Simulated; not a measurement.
Geometry optimisation, DFT LDA, scalar-relativistic, plane waves, PAW.

Input file:

```yaml
accuracy: low
crystal:
  lattice:
    - [0.0, 5.451625, 5.451625]
    - [5.451625, 0.0, 5.451625]
    - [5.451625, 5.451625, 0.0]
  atoms:
    - { symbol: Ga, position: [0.0, 0.0, 0.0] }
    - { symbol: P, position: [0.125, 0.125, 0.125] }
    - { symbol: Ga, position: [0.0, 0.0, 0.5] }
    - { symbol: P, position: [0.125, 0.125, 0.625] }
    - { symbol: Ga, position: [0.0, 0.5, 0.0] }
    - { symbol: P, position: [0.125, 0.625, 0.125] }
    - { symbol: Ga, position: [0.0, 0.5, 0.5] }
    - { symbol: P, position: [0.125, 0.625, 0.625] }
    - { symbol: Ga, position: [0.5, 0.0, 0.0] }
    - { symbol: P, position: [0.625, 0.125, 0.125] }
    - { symbol: Ga, position: [0.5, 0.0, 0.5] }
    - { symbol: P, position: [0.625, 0.125, 0.625] }
    - { symbol: Ga, position: [0.5, 0.5, 0.0] }
    - { symbol: P, position: [0.625, 0.625, 0.125] }
    - { symbol: Ga, position: [0.5, 0.5, 0.5] }
    - { symbol: P, position: [0.625, 0.625, 0.625] }
    - { symbol: Cu, position: [0.8201125, 0.0634437, 0.8026231] }
basis:
  ecutwfc: 420.0
kpoints:
  mp_grid: { grid: [3, 3, 3] }
hamiltonian:
  xc: lda
  pseudopotentials: { kind: paw, paw: { folder: soft_1 } }
scf:
  occupations: { method: fermi_dirac, width: 0.1 }
  lower_state_search: "off"
relax:
  f_tol: 0.08
  max_steps: 25
  adjacent_minimum: "off"
output:
  write_density: true
  write_potential: true
  elf: true
  volumetric_format: npy
```

Launched with:

```bash
$ dft run input.yaml --threads 4 --pin off --max-ram 10240MiB --backend cpu --events-out ev --progress --plain --runs-dir out
```

**Question.** Where does it end, and by what steps?

**Answer.** The run converged. The force dipped under the threshold on the way, but the program's further checks kept it going. Limits of this set-up: coarse k mesh, odd electron count without spin, PAW files made for another functional, a small cell, in which the defect meets its images, a typed lattice constant that wasn't relaxed here, low accuracy level. After 8 steps the energy has fallen by 0.711 eV; Cu17 moved furthest, 1.11 Å. Joined: Ga7–Cu17 (3.50 → 2.76 Å), Ga13–Cu17 (3.58 → 2.76 Å), Ga15–Cu17 (3.53 → 2.76 Å), P16–Cu17 (3.54 → 2.36 Å).

```tsv
step	energy less start (eV)	largest force component (eV/Å)	accepted
0	0.0000	2.307	yes
1	-0.3528	1.078	yes
2	-0.4869	0.338	yes
3	-0.5453	0.191	yes
4	-0.6060	0.206	yes
5	-0.6616	0.111	yes
6	-0.6960	0.050	yes
7	-0.7083	0.070	yes
8	-0.7114	0.051	yes
```

```xyz
17
Lattice="0.0000 5.4516 5.4516 5.4516 0.0000 5.4516 5.4516 5.4516 0.0000" Properties=species:S:1:pos:R:3
Ga -0.044 0.069 -0.038
P 1.327 1.396 1.332
Ga 2.654 2.767 -0.039
P 4.042 4.130 1.325
Ga 2.685 0.037 2.692
P 4.041 1.397 4.047
Ga 5.406 2.768 2.725
P 6.777 4.133 4.047
Ga -0.044 2.765 2.659
P 1.323 4.133 4.047
Ga 2.681 5.495 2.683
P 4.041 6.853 4.050
Ga 2.719 2.767 5.413
P 4.041 4.132 6.783
Ga 5.406 5.454 5.412
P 6.772 6.852 6.779
Cu 5.412 8.215 5.415
```

Whether the end is a true minimum wasn't checked by a vibrational analysis.

Run time: 2.4 min on 4 threads of Arm Neoverse V2 (shared host), peak memory 1.2 GiB.
